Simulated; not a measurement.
# NiI2: one candidate structure

Where does NiI2 go from the start given, structure reported for this formula (R-3m, No. 166)?

Computed with an electronic-structure code (DFT PBE, scalar-relativistic, plane waves, PAW, unless a step's input says otherwise).

**1. The system as given**

Symmetry: R-3m, No. 166, trigonal system. Conventional cell: a = 3.895 Å, b = 3.895 Å, c = 19.630 Å, α = 90.00°, β = 90.00°, γ = 120.00°. Ni (site symmetry -3m) is surrounded by 6 I at 2.78 Å. I (site symmetry 3m) is surrounded by 3 Ni at 2.78 Å.

As a file:

```cif
data_structure
_symmetry_space_group_name_H-M 'P 1'
_symmetry_Int_Tables_number 1
_cell_length_a 6.9190
_cell_length_b 6.9190
_cell_length_c 6.9190
_cell_angle_alpha 32.696
_cell_angle_beta 32.696
_cell_angle_gamma 32.696
_cell_volume 85.97
loop_
_atom_site_label
_atom_site_type_symbol
_atom_site_fract_x
_atom_site_fract_y
_atom_site_fract_z
_atom_site_occupancy
Ni1 Ni 0.00000 0.00000 0.00000 1
I1 I 0.25000 0.25000 0.25000 1
I2 I 0.75000 0.75000 0.75000 1
```

**2. Probe: one point at the start**

input.yaml

```yaml
crystal:
  lattice:
    - [1.9475002278, 1.1243897808, 6.54333]
    - [-1.9475002278, 1.1243897808, 6.54333]
    - [0.0, -2.2487795616, 6.54333]
  atoms:
    - { symbol: Ni, position: [0.0, 0.0, 0.0], spin: 2.0 }
    - { symbol: I, position: [0.25, 0.25, 0.25] }
    - { symbol: I, position: [0.75, 0.75, 0.75] }
basis:
  ecutwfc: 420
kpoints:
  mp_grid: { grid: [6, 6, 6] }
hamiltonian:
  xc: pbe
scf:
  occupations: { method: gaussian, width: 0.1 }
  lower_state_search: "off"
output:
  forces: true
  stress: true
  eigenvalues: true
  populations: true
magnetization:
  spin_polarized: true
```

Launch:

```sh
$ dft run input.yaml --threads 1 --pin off --max-ram 2560MiB --backend cpu --events-out ev --progress --plain --runs-dir out
```

Output, shortened:

```text
[...]
SCF converged after 15 iterations
Magnetization: 1.9764 μB (26.9882 up, 25.0118 down)
Absolute magnetization: 2.0441 μB (∫|ρ↑−ρ↓|, with the PAW one-centre terms)
Spin contamination: 0.0049 ħ² per cell (⟨S²⟩ above its minimum at these occupations)
Per-site moments (μB) at R_I (Å): [(1.283761346963764, 1.1470880728982062), (0.22612515844337905, 1.1470880728982065), (0.22612515844337877, 1.1470880728982062)]
Free energy (F): -20865.758849 eV
[...]
E sigma→0 (E₀):  -20865.757606 eV
Entropy (-TS):   -0.002487 eV (-0.829 meV/atom)
Fermi energy:    8.523793 eV
[...]
--- Forces (eV/Å), atoms counted from 1 ---
  atom   1  Ni     0.00000000    -0.00000000     0.00000000
  atom   2  I      0.00000000    -0.00000000     0.80599699
  atom   3  I      0.00000000     0.00000000    -0.80599699
[...]
--- Stress (GPa, compression-positive) ---
        0.634025       0.000000       0.000000
        0.000000       0.634025      -0.000000
        0.000000      -0.000000      -1.902229
  P = ⅓ Tr σ = -0.2114 GPa (-2.114 kbar)
--- Band table (eV; the first three rows and the last of 64) ---
[...]
--- Löwdin populations: 3 sites ---
  site symbol       q [e]    m [muB]
     0     Ni     17.3330     1.2263
     1      I     17.2179     0.3800
     2      I     17.2179     0.3800
  spilling = 0.004448 (of n_electrons = 52.000000)
```

Wall time 15 s (1 thread of Arm Neoverse V2, shared host); peak memory 0.43 GiB.

Per atom:

| atom | moment in the atom's sphere (μB) | Löwdin electrons |
| --- | --- | --- |
| Ni1 | 1.28 | 17.33 |
| I2 | 0.23 | 17.22 |
| I3 | 0.23 | 17.22 |

The Löwdin counts miss 0.23 of the 52 electrons, which the atomic orbitals do not span, so they are no charges.

From the probe: pressure -0.2 GPa, largest force 0.81 eV/Å, gap on this mesh 0.07 eV. Stress or forces are large, so a loose relaxation on a coarse mesh comes first.

**3. Coarse relaxation**

input.yaml, as its differences from that of step 2:

```diff
@@ -6,5 +6,5 @@
   atoms:
-    - { symbol: Ni, position: [0.0, 0.0, 0.0], spin: 2.0 }
-    - { symbol: I, position: [0.25, 0.25, 0.25] }
-    - { symbol: I, position: [0.75, 0.75, 0.75] }
+    - { symbol: Ni, position: [0.0, 0.0, 0.0], spin: 1.41 }
+    - { symbol: I, position: [0.25, 0.25, 0.25], spin: 0.25 }
+    - { symbol: I, position: [0.75, 0.75, 0.75], spin: 0.25 }
 basis:
@@ -25 +25,6 @@
   spin_polarized: true
+relax:
+  adjacent_minimum: "off"
+  f_tol: 0.04
+  max_steps: 70
+  cell: { stress_tol: 0.4 }
```

Launch:

```sh
$ dft run input.yaml --threads 1 --pin off --max-ram 2560MiB --backend cpu --events-out ev --progress --plain --runs-dir out
```

Output:

```text
Warning: RAYON_NUM_THREADS=1 ignored (pool sized by the plan → 1); use --threads N
basis.fft_grid_basis auto: the FFT boxes are laid along the combinations [[1, 0, -1], [0, 1, -1], [0, 0, 1]] of the cell's own vectors, 3.895, 3.895 and 6.919 Å long. The dense box has 27×27×48 points. Along the cell's own vectors, as sized, it would have 48×48×48, 3.16 times as many. Of the 12 symmetry operations that the crystal satisfies within crystal.symmetry.tolerance (time reversal apart; of a slab, those that keep its plane) the dense box along the cell's own vectors carries 12, and the one as laid loses 8 of those. basis.fft_grid_basis: typed keeps the cell's own vectors: state it where this run's energies or levels are differenced outside the engine with another run's, or held beside a run that keeps those vectors.
Engine: dft, aarch64-unknown-linux-gnu
Pseudopotentials: kind: paw
Pseudopotential: Ni, paw, valence charge 18, recommended cutoff 420 eV (normal), Ni.paw
Pseudopotential: I, paw, valence charge 17, recommended cutoff 420 eV (normal), I.paw
Functional definition: PBE
  parameter kappa = 0.804
  parameter beta = 0.06672455060314922
  exchange = pbe_x(kappa = kappa, mu = beta*pi^2/3)
  correlation = pbe_c(beta = beta)
Crystal: 3 atoms, lattice volume = 85.970 Å³
Basis set: ecut = 420 eV, 1725 PW (Γ), FFT grids on a1−a3, a2−a3, a3, exchange–correlation on 54×54×96 points (8 copies of the dense FFT grid, shifted against one another)
Bands: 33, of which v1, the nominal top of the filled ones, is band 26 counted from 1 (25 counted from 0)
Symmetry: 12 space group operations
Space group: R-3m (ITA 166), of the structure as read, at distance tolerance 4.4e-5 Å
Magnetic group: BNS 166.97 (UNI 1327), of the structure as read, at distance tolerance 4.4e-5 Å
k-points: 32 of 216
Non-local potential: Ni, projectors of the file, l = 0: 3, l = 1: 2, l = 2: 3, l = 3: 1
Non-local potential: I, projectors of the file, l = 0: 2, l = 1: 2, l = 2: 2, l = 3: 2
PAW form: soft (Blöchl's): semilocal exchange-correlation on the pseudo side does not see the compensation charge
PAW one-centre angular grid: Ni, 590 points (default); XC on 64 Gauss nodes
PAW one-centre angular grid: I, 590 points (default); XC on 64 Gauss nodes
Initial density: superposition of atomic densities (chi_scale 0.1, normalization cell, long waves kept (reshape's long-wave potential 0.11 eV rms))
Starting moments: Σ|m| = 1.91 μB on 3 of 3 sites
Initial wavefunctions: pseudopotential atomic-orbital guess
Functional: x = pbe(κ = 0.804, μ = 0.2195149727645171), c = pbe(β = 0.06672455060314922)
SCF iter   1: F=—  HF=-20873.130231 eV  |F-HF|=—  |Δ(HF+E_count)|=         —  Δρ=1.76e-1 (↑5.39e-2 ↓1.76e-1)  dr2=4.85e1  dr2_m=3.42e0  M=0.199 μB ∫|m|=0.228 μB  β_m=0.30  ethr=3.10e-3  ⟨swp⟩=8.0  Hψ=9651  notcnv=0
preconditioner: auto → Kerker (q_TF=auto, 2.509 Å⁻¹)  [metal: Δε(μ)=0.057 eV  Ē_g=11.089 eV  σ=0.100 eV  W_gap=0.30  n_scr=28 (ndim 8)  ℏωp=19.6 eV  f_vac=0.045  D(μ)=2.35/eV (n_scr^D=16)]
spin=Collinear: Kerker preconditioning applied to the charge; magnetization (m = ρ↑ − ρ↓) channel mixes plain (no charge-response kernel on spin).
SCF iter   2: F=—  HF=-20866.905260 eV  |F-HF|=—  |Δ(HF+E_count)|=    6.22e0  Δρ=3.79e-2 (↑3.79e-2 ↓2.67e-2)  dr2=3.66e0  dr2_m=3.21e-1  M=0.875 μB ∫|m|=0.894 μB  β_m=0.30  ethr=3.10e-3  ⟨swp⟩=3.4  Hψ=5489  notcnv=0  defer=88
SCF iter   3: F=—  HF=-20866.182907 eV  |F-HF|=—  |Δ(HF+E_count)|=   7.22e-1  Δρ=3.33e-2 (↑1.72e-2 ↓3.33e-2)  dr2=3.93e0  dr2_m=2.92e-1  M=0.745 μB ∫|m|=0.771 μB  β_m=0.30  ethr=3.10e-3  ⟨swp⟩=2.2  Hψ=4084  notcnv=0  defer=88
SCF iter   4: F=—  HF=-20866.138910 eV  |F-HF|=—  |Δ(HF+E_count)|=   4.40e-2  Δρ=8.70e-2 (↑1.27e-2 ↓8.70e-2)  dr2=6.22e0  dr2_m=1.50e0  M=1.870 μB ∫|m|=1.882 μB  β_m=0.30  ethr=3.10e-3  ⟨swp⟩=3.8  Hψ=3920  notcnv=0  defer=95
SCF iter   5: F=—  HF=-20865.680948 eV  |F-HF|=—  |Δ(HF+E_count)|=   4.58e-1  Δρ=1.03e-2 (↑9.85e-3 ↓1.03e-2)  dr2=2.06e-1  dr2_m=6.30e-2  M=1.560 μB ∫|m|=1.579 μB  β_m=1.00  ethr=3.10e-3  ⟨swp⟩=3.0  Hψ=3585  notcnv=0  defer=92
SCF iter   6: F=—  HF=-20865.628358 eV  |F-HF|=—  |Δ(HF+E_count)|=   5.26e-2  Δρ=1.79e-2 (↑1.66e-2 ↓1.79e-2)  dr2=7.33e-1  dr2_m=1.27e-3  M=1.601 μB ∫|m|=1.644 μB  β_m=0.30  ethr=3.96e-4  ⟨swp⟩=3.0  Hψ=4850  notcnv=0  defer=98
SCF iter   7: F=—  HF=-20865.667400 eV  |F-HF|=—  |Δ(HF+E_count)|=   3.90e-2  Δρ=1.47e-2 (↑1.47e-2 ↓4.16e-3)  dr2=2.07e-1  dr2_m=2.57e-2  M=1.731 μB ∫|m|=1.773 μB  β_m=1.00  ethr=3.96e-4  ⟨swp⟩=2.0  Hψ=2357  notcnv=0  defer=98
SCF iter   8: F=—  HF=-20865.722214 eV  |F-HF|=—  |Δ(HF+E_count)|=   5.48e-2  Δρ=9.35e-3 (↑9.35e-3 ↓7.88e-3)  dr2=2.37e-1  dr2_m=6.60e-4  M=1.765 μB ∫|m|=1.816 μB  β_m=1.00  ethr=3.96e-4  ⟨swp⟩=2.0  Hψ=2333  notcnv=0  defer=98
SCF iter   9: F=—  HF=-20865.721859 eV  |F-HF|=—  |Δ(HF+E_count)|=   3.54e-4  Δρ=8.10e-3 (↑8.10e-3 ↓5.59e-3)  dr2=6.24e-3  dr2_m=3.64e-2  M=1.882 μB ∫|m|=1.935 μB  β_m=1.00  ethr=3.96e-4  ⟨swp⟩=2.0  Hψ=2441  notcnv=0  defer=98
SCF iter  10: F=—  HF=-20865.719694 eV  |F-HF|=—  |Δ(HF+E_count)|=   2.17e-3  Δρ=2.85e-3 (↑2.85e-3 ↓8.45e-4)  dr2=4.44e-3  dr2_m=2.22e-3  M=1.916 μB ∫|m|=1.971 μB  β_m=1.00  ethr=1.20e-5  ⟨swp⟩=2.0  Hψ=4108  notcnv=0  defer=97
SCF iter  11: F=—  HF=-20865.733075 eV  |F-HF|=—  |Δ(HF+E_count)|=   1.34e-2  Δρ=1.79e-3 (↑1.79e-3 ↓4.53e-4)  dr2=2.93e-3  dr2_m=7.18e-4  M=1.933 μB ∫|m|=1.990 μB  β_m=0.30  ethr=8.54e-6  ⟨swp⟩=2.0  Hψ=2585  notcnv=0  defer=97
Mixer restart at iter 11: flushing history
spin-set hold released at iteration 11 (site moments contracting): the magnetisation degrees of freedom join the quasi-Newton model from the next iteration; the mixer history was flushed
SCF iter  12: F=—  HF=-20865.744648 eV  |F-HF|=—  |Δ(HF+E_count)|=   1.16e-2  Δρ=3.48e-3 (↑1.35e-3 ↓3.48e-3)  dr2=3.10e-3  dr2_m=4.53e-3  M=1.955 μB ∫|m|=2.014 μB  β_m=0.65  ethr=5.64e-6  ⟨swp⟩=2.0  Hψ=3646  notcnv=0  defer=97
SCF iter  13: F=—  HF=-20865.756172 eV  |F-HF|=—  |Δ(HF+E_count)|=   1.15e-2  Δρ=1.93e-3 (↑1.93e-3 ↓1.10e-3)  dr2=4.66e-4  dr2_m=1.69e-3  M=1.964 μB ∫|m|=2.026 μB  β_m=0.82  ethr=5.64e-6  ⟨swp⟩=2.0  Hψ=3664  notcnv=0  defer=97
SCF iter  14: F=—  HF=-20865.760477 eV  |F-HF|=—  |Δ(HF+E_count)|=   4.31e-3  Δρ=3.50e-3 (↑1.00e-3 ↓3.50e-3)  dr2=1.39e-2  dr2_m=1.28e-3  M=1.983 μB ∫|m|=2.049 μB  β_m=0.72  ethr=8.97e-7  ⟨swp⟩=2.5  Hψ=3829  notcnv=0  defer=97  recentre
SCF iter  15: F=—  HF=-20865.758808 eV  |F-HF|=—  |Δ(HF+E_count)|=   1.67e-3  Δρ=2.66e-4 (↑2.66e-4 ↓8.25e-5)  dr2=3.19e-5  dr2_m=1.78e-5  M=1.975 μB ∫|m|=2.041 μB  β_m=0.86  ethr=8.97e-7  ⟨swp⟩=2.3  Hψ=3783  notcnv=0  defer=97
SCF iter  16: F=—  HF=-20865.758851 eV  |F-HF|=—  |Δ(HF+E_count)|=   4.26e-5  Δρ=2.39e-4 (↑5.36e-5 ↓2.39e-4)  dr2=5.37e-5  dr2_m=7.60e-6  M=1.976 μB ∫|m|=2.043 μB  β_m=0.93  ethr=6.13e-8  ⟨swp⟩=2.1  Hψ=3884  notcnv=0  defer=95
SCF iter  17: F=—  HF=-20865.758848 eV  |F-HF|=—  |Δ(HF+E_count)|=   2.43e-6  Δρ=2.29e-5 (↑9.82e-6 ↓2.29e-5)  dr2=1.07e-6  dr2_m=5.34e-8  M=1.976 μB ∫|m|=2.043 μB  β_m=0.97  ethr=6.13e-8  ⟨swp⟩=2.0  Hψ=2472  notcnv=0  defer=95
SCF iter  18: F=—  HF=-20865.758849 eV  |F-HF|=—  |Δ(HF+E_count)|=   6.99e-7  Δρ=1.70e-5 (↑6.29e-6 ↓1.70e-5)  dr2=4.30e-7  dr2_m=3.02e-8  M=1.976 μB ∫|m|=2.043 μB  β_m=0.98  ethr=2.05e-9  ⟨swp⟩=2.0  Hψ=2439  notcnv=0  defer=95
SCF iter  19: F=—  HF=-20865.758849 eV  |F-HF|=—  |Δ(HF+E_count)|=   2.79e-7  Δρ=9.40e-6 (↑1.94e-6 ↓9.40e-6)  dr2=1.19e-7  dr2_m=1.23e-8  M=1.976 μB ∫|m|=2.043 μB  β_m=0.99  ethr=8.26e-10  ⟨swp⟩=2.0  Hψ=2670  notcnv=0  defer=95
iter 20 did not close the SCF: its close was put off until two iterations running show no level that it waits for move by more than its bar (scf_convergence_deferred on its scf_iter line)
SCF iter  20: F=-20865.758849 eV  HF=-20865.758849 eV  |F-HF|=3.88e-8  |Δ(HF+E_count)|=   1.20e-8  Δρ=5.71e-6 (↑1.49e-6 ↓5.71e-6)  dr2=4.66e-8  dr2_m=3.84e-9  M=1.976 μB ∫|m|=2.043 μB  β_m=0.84  ethr=1.92e-10  ⟨swp⟩=11.6  Hψ=9153  notcnv=0
iter 21 did not close the SCF: its close was put off until two iterations running show no level that it waits for move by more than its bar (scf_convergence_deferred on its scf_iter line)
SCF iter  21: F=-20865.758849 eV  HF=-20865.758849 eV  |F-HF|=1.49e-9  |Δ(HF+E_count)|=  3.53e-10  Δρ=9.92e-7 (↑3.37e-7 ↓9.92e-7)  dr2=2.23e-9  dr2_m=1.20e-10  M=1.976 μB ∫|m|=2.043 μB  β_m=0.92  ethr=8.96e-11  ⟨swp⟩=2.1  Hψ=5659  notcnv=0
SCF iter  22: F=-20865.758849 eV  HF=-20865.758849 eV  |F-HF|=2.18e-11  |Δ(HF+E_count)|=  4.37e-11  Δρ=1.57e-7 (↑1.18e-7 ↓1.57e-7)  dr2=1.14e-10  dr2_m=2.88e-12  M=1.976 μB ∫|m|=2.043 μB  ethr=4.30e-12  ⟨swp⟩=1.1  Hψ=4888  notcnv=0
SCF 1 converged in 22 iterations: F = -20865.758849 eV  dr2 = 1.14e-10
relax step   1: F+E_penalty+E_count = -20865.75884929 eV  Δ(F+E_penalty+E_count) = +0.000e0 eV  max|allowed force component| = 8.060e-1 eV/Å  Δτ_max = 0.0000 Å  P = -0.211 GPa  Ω = 85.970 Å³  (22 SCF iters, dr2 threshold 1.00e-7 eV, accepted)
[... 22 lines left out ...]
relax step   2: F+E_penalty+E_count = -20865.87635833 eV  Δ(F+E_penalty+E_count) = -1.175e-1 eV  max|allowed force component| = 3.194e-1 eV/Å  Δτ_max = 0.1947 Å  P = +1.459 GPa  Ω = 89.946 Å³  energy of the carried Pulay correction = -7.153e-4 eV  (11 SCF iters, dr2 threshold 3.00e-7 eV, accepted)
[... 14 lines left out ...]
relax step   3: F+E_penalty+E_count = -20865.90331787 eV  Δ(F+E_penalty+E_count) = -2.696e-2 eV  max|allowed force component| = 2.246e-2 eV/Å  Δτ_max = 0.0137 Å  P = +0.266 GPa  Ω = 92.274 Å³  energy of the carried Pulay correction = -1.119e-3 eV  (8 SCF iters, dr2 threshold 3.00e-7 eV, accepted)
[... 14 lines left out ...]
relax step   4: F+E_penalty+E_count = -20865.91026673 eV  Δ(F+E_penalty+E_count) = -6.949e-3 eV  max|allowed force component| = 4.642e-2 eV/Å  Δτ_max = 0.0280 Å  P = +0.000 GPa  Ω = 94.612 Å³  energy of the carried Pulay correction = -1.515e-3 eV  (8 SCF iters, dr2 threshold 3.00e-7 eV, accepted)
[... 18 lines left out ...]
relax step   5: F+E_penalty+E_count = -20865.91449666 eV  Δ(F+E_penalty+E_count) = -4.230e-3 eV  max|allowed force component| = 1.032e-2 eV/Å  Δτ_max = 0.0460 Å  P = +0.001 GPa  Ω = 97.444 Å³  energy of the carried Pulay correction = -1.980e-3 eV  (10 SCF iters, dr2 threshold 1.35e-7 eV, accepted)
[... 15 lines left out ...]
relax step   6: F+E_penalty+E_count = -20865.91741967 eV  Δ(F+E_penalty+E_count) = -2.923e-3 eV  max|allowed force component| = 1.070e-2 eV/Å  Δτ_max = 0.0000 Å  P = +0.048 GPa  Ω = 97.444 Å³  stress off target by 1.36e-1 GPa  SCF on the basis re-selected at this cell (its energy is not comparable with the rows above)  (9 SCF iters)
basis re-selected at this cell: Δ(F+E_penalty+E_count) = -2.923e-3 eV, ΔP = +0.048 GPa vs the last step (what re-selecting the basis moved, of the pressure what is left beyond the Pulay correction that the steps carried, after the strain that the cell walked since its last selection, with what the two solves' SCF thresholds leave and, on support functions, any second-order correction that the steps lacked; it is no measure of the basis error at this ecutwfc). The dense FFT grid was sized anew with the basis: this SCF ran on 27×27×54 points, the steps before it on 27×27×48, so part of this shift can come from that change (see relax.cell in the input reference). This SCF's stress stands 1.36e-1 GPa from its target on what of the cell is left free (relax.cell.stress_tol is 4.00e-1 GPa) and its largest allowed force component is 1.07e-2 eV/Å (relax.f_tol is 4.00e-2 eV/Å): within both
SCF converged after 9 iterations
Magnetization: 1.9998 μB (26.9999 up, 25.0001 down)
Absolute magnetization: 2.0790 μB (∫|ρ↑−ρ↓|, with the PAW one-centre terms)
Spin contamination: 0.0042 ħ² per cell (⟨S²⟩ above its minimum at these occupations)
Per-site moments (μB) at R_I (Å): [(1.2730608221292885, 1.1313765125043078), (0.22775680513709542, 1.131376512504308), (0.2277568051370951, 1.1313765125043078)]
Free energy (F): -20865.917420 eV
Harris-Foulkes:  -20865.917420 eV  (|F-HF|=1.60e-8)
Internal energy: -20865.917380 eV  (E = F + TS)
E sigma→0 (E₀):  -20865.917400 eV
Entropy (-TS):   -0.000040 eV (-0.013 meV/atom)
Fermi energy:    6.968922 eV
--- Per-component energies (eV) ---
  E_band       = -1231.415056
  E_kinetic    = 656.633473
  E_local      = -10592.146641  (includes V_loc(G=0)·N_el)
  E_nonlocal   = 461.795640
  E_hartree    = 4986.416908
  E_xc         = -338.087639
  E_vxc        = -362.722903  (∫ρ·V_xc dr)
  E_paw        = -11267.806238  (= ΣΔE_a)
  E_vpaw       = -1367.809416  (= ΣTr[D̂ρ^β])
  E_aug_tail   = 0.000459  (compensation charges beyond the density's cutoff)
  E_ewald      = -4772.723342
  E_smearing   = -0.000040  (= −TS)
  E_closure    = 0.000000  (closes the sum)
  Σ components = -20865.917420   (vs F -20865.917420, Δ=0.00e0)
--- Forces (eV/Å), atoms counted from 1 ---
  atom   1  Ni    -0.00000000    -0.00000000    -0.00000000
  atom   2  I     -0.00000000    -0.00000000     0.01069609
  atom   3  I      0.00000000     0.00000000    -0.01069609
  max |Σ_I F_I| component: 3.47e-18 eV/Å
--- Stress (GPa, compression-positive) ---
        0.004719       0.000000      -0.000000
        0.000000       0.004719       0.000000
       -0.000000       0.000000       0.135704
  P = ⅓ Tr σ = 0.0484 GPa (0.484 kbar)
--- Band table (eV; the first three rows and the last of 64) ---
  k-point 0 ↑: bands = ["-97.2330", "-57.6382", "-57.6143", "-57.6143", "-38.1491", "-38.1491", "-38.1490", "-38.1490", "-38.1262", "-38.1262", "-38.1246", "-38.1246", "-38.1189", "-38.1186", "-6.8236", "-5.8736", "1.9305", "3.1514", "3.1514", "4.6154", "4.6154", "4.9315", "5.6551", "5.8948", "5.8948", "6.7392", "6.7392", "10.2198", "11.1473", "12.9662", "12.9662", "13.7404", "15.4209"]
[... 3 lines left out ...]
--- Relaxed structure (5 steps of the walk, 5 accepted, 1 SCFs on fresh bases) ---
  F+E_penalty+E_count = -20865.91741967 eV   max|allowed force component| = 1.070e-2 eV/Å   (the final SCF, on the basis selected at the relaxed cell)
  cell:  # Å, volume = 97.4435 Å³
    - [1.9840213071174377, 1.1454752357422051, 7.1461089568107825]
    - [-1.9840213071174377, 1.1454752357422051, 7.1461089568107825]
    - [1.0489353325304879e-34, -2.2909504714844116, 7.1461089568107825]
  atoms:
    - { symbol: Ni, position: [-5.007694704481209e-19, -5.007694704481209e-19, -5.007694704481208e-19] }
    - { symbol: I, position: [0.2629911734140481, 0.2629911734140481, 0.2629911734140481] }
    - { symbol: I, position: [0.737008826585952, 0.737008826585952, 0.7370088265859519] }
--- Löwdin populations: 3 sites ---
  site symbol       q [e]    m [muB]
     0     Ni     17.3429     1.2102
     1      I     17.2100     0.4017
     2      I     17.2100     0.4017
  spilling = 0.004562 (of n_electrons = 52.000000)
```

Wall time 76 s (1 thread of Arm Neoverse V2, shared host); peak memory 0.47 GiB.

Relaxation path:

```
step  E - E(step 1) (eV/cell)  largest force component (eV/Å)  pressure (GPa)  volume (Å³)
   1                   0.0000                          0.8060           -0.21        85.97
   2                  -0.1175                          0.3194            1.46        89.95
   3                  -0.1445                          0.0225            0.27        92.27
   4                  -0.1514                          0.0464            0.00        94.61
   5                  -0.1556                          0.0103            0.00        97.44
   6                  -0.1586                          0.0107            0.05        97.44
```

Step 1 is the start. Step 6 repeats the geometry before it on a plane-wave basis chosen anew for that cell, so its energy need not be comparable with the rows above.

Lengths and angles in the start's conventional setting:

|  | before | after | change |
| --- | --- | --- | --- |
| a (Å) | 3.895 | 3.968 | +1.9 % |
| b (Å) | 3.895 | 3.968 | +1.9 % |
| c (Å) | 19.630 | 21.438 | +9.2 % |
| volume (Å³/atom) | 28.66 | 32.48 | +13.3 % |
| shortest distance (Å) | 2.781 | 2.743 | -1.4 % |
| space group (0.01 Å) | R-3m | R-3m | same |

The end holds layers, chains or molecules that no bond joins, and this functional has no dispersion term, so the space between them comes out too large.

Forces and stress were held to the start's 12 operations: a distortion of lower symmetry was not tested.

Site by site:

| atom | moment in the atom's sphere (μB) | Löwdin electrons |
| --- | --- | --- |
| Ni1 | 1.27 | 17.34 |
| I2 | 0.23 | 17.21 |
| I3 | 0.23 | 17.21 |

The Löwdin counts miss 0.24 of the 52 electrons, which the atomic orbitals do not span, so they are no charges.

(Part 1 of 2 ends here.)
